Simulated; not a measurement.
# MgTi (P-6m2): comparison of functionals at one structure, by script

How far apart do the functionals lie for MgTi (P-6m2) at one structure? Aim: a comparison of functionals at one structure, for MgTi (P-6m2), run from a script.

Computed with an electronic-structure code through its Python package. The levels of theory stand in the script.

## Step 1: The system

It takes space group P-6m2 (No. 187, hexagonal). Conventional cell: a = 2.894 Å, b = 2.894 Å, c = 5.259 Å, α = 90.00°, β = 90.00°, γ = 120.00°. Around Mg (site symmetry -6m2) lie 6 Mg at 2.89 Å and 6 Ti at 3.12 Å. Around Ti (site symmetry -6m2) lie 6 Ti at 2.89 Å and 6 Mg at 3.12 Å.

The script holds or builds the structure itself.

## Step 2: The code

Input file mgti_xc.py:

```python
"""Functional comparison for MgTi (totals differ with the potentials too)."""

import dft as az
from ase import Atoms
from tabulate import tabulate

OCCUPATIONS = "cold"
SMEARING_WIDTH = 0.15
KMESH = (11, 11, 5)
SCF_TOL = 1e-09


def main() -> None:
    atoms = Atoms(
        ["Mg", "Ti"],
        scaled_positions=[
            (0.0, 0.0, 0.0),
            (2 / 3, 1 / 3, 0.5),
        ],
        cell=[
            (2.894343, 0.0, 0.0),
            (-1.447172, 2.506575, 0.0),
            (0.0, 0.0, 5.258921),
        ],
        pbc=True,
    )
    xtal = az.Crystal.from_ase(atoms)

    job = (
        xtal.calculation()
        .occupations(OCCUPATIONS, width=SMEARING_WIDTH)
        .kpoints(*KMESH)  # the mesh must be finer for metals
        .scf(tolerance=SCF_TOL)
        .basis(38 * az.Ry)
        .stress()  # GPa
    )

    rows = []
    for value in ["blyp", "pbesol", "lda"]:
        data = job.functional(value).run(threads=1, pin="off").report
        rows.append((value, data["free_energy_ev"] / len(data["lattice"]["sites"]), data["n_iterations"], sum(data["stress_gpa"][i][i] for i in range(3)) / 3, data["n_kpoints"]))

    print(tabulate(rows, headers=["functional", "F/atom (eV)", "iterations", "P (GPa)", "k-points"], floatfmt=".4f", tablefmt="grid"))


if __name__ == "__main__":
    main()
```

## Step 3: The calls as engine input

The package turns the script's settings into the engine's input (first run):

```yaml
crystal:
  lattice:
    - [2.894343, 0.0, 0.0]
    - [-1.447172, 2.506575, 0.0]
    - [0.0, 0.0, 5.258921]
  atoms:
    - { symbol: Mg, position: [0.0, 0.0, 0.0] }
    - { symbol: Ti, position: [0.6666666666666666, 0.3333333333333333, 0.5] }
basis:
  ecutwfc: 517.016338673772
kpoints:
  mp_grid:
    grid: [11, 11, 5]
hamiltonian:
  xc: blyp
scf:
  convergence:
    dr2_threshold: 1.0e-09
  occupations:
    method: cold
    width: 0.15
output:
  stress: true
```

## Step 4: The run

Run with:

```
python mgti_xc.py
```

What it wrote:

```text
DeckWarning: output.stress: scf.convergence.dr2_threshold = 1e-9 eV is looser than the 2e-10 eV advised for a printed stress (1e-10 eV for each atom of the cell: 2). What an SCF threshold leaves in a stress goes as its square root, and in the free energy as [...]
+--------------+---------------+--------------+-----------+------------+
| functional   |   F/atom (eV) |   iterations |   P (GPa) |   k-points |
+==============+===============+==============+===========+============+
| blyp         |    -2216.1470 |            9 |    1.5086 |         48 |
+--------------+---------------+--------------+-----------+------------+
| pbesol       |    -2192.7434 |            8 |   -2.0028 |         48 |
+--------------+---------------+--------------+-----------+------------+
| lda          |    -2175.7162 |            8 |   -4.8711 |         48 |
+--------------+---------------+--------------+-----------+------------+
```

(Warnings from the package without file and line, shortened.)

It took 9.6 s on 1 thread of Arm Neoverse V2, shared host; peak memory 0.41 GiB.

## Step 5: Inputs of later runs

The engine's inputs for the other runs:

Run 2, against run 1:

```diff
@@ -15 +15 @@
-  xc: blyp
+  xc: pbesol
```

Run 3, against run 1:

```diff
@@ -15 +15 @@
-  xc: blyp
+  xc: lda
```

## Step 6: What each run gave

One row for each of the 3 runs:

| run | functional | energy (eV/atom) | pressure (GPa) | SCF cycles | CPU time (s) |
| --- | --- | --- | --- | --- | --- |
| 1 | blyp | -2216.1470 | 1.51 | 9 | 3.2 |
| 2 | pbesol | -2192.7434 | -2.00 | 8 | 2.8 |
| 3 | lda | -2175.7162 | -4.87 | 8 | 2.9 |

Energies are free energies F = E - TS of the smeared occupations. Totals hang on method, basis and potentials, so only like runs compare.

## Step 7: What came out

| quantity | value |
| --- | --- |
| runs compared | 3 |
| pressure at this cell | -4.9 (lda) to 1.5 GPa (blyp) |

From lowest to highest: LDA (-4.9 GPa), PBEsol (-2.0 GPa) and BLYP (1.5 GPa). At a fixed cell a lower pressure usually means a smaller equilibrium volume, so LDA prefers the smallest cell and BLYP the largest. Notes:
- The mesh is modest for a metal, so energies can be off by several to tens of meV an atom and pressures by half a GPa or more; differences at equal mesh fare better.
- Pressure is positive in compression.
- This cell is a computed structure, which may not be the phase found in nature.
- Total energies of different functionals can't be compared; pressures, moments and gaps at this one structure can.
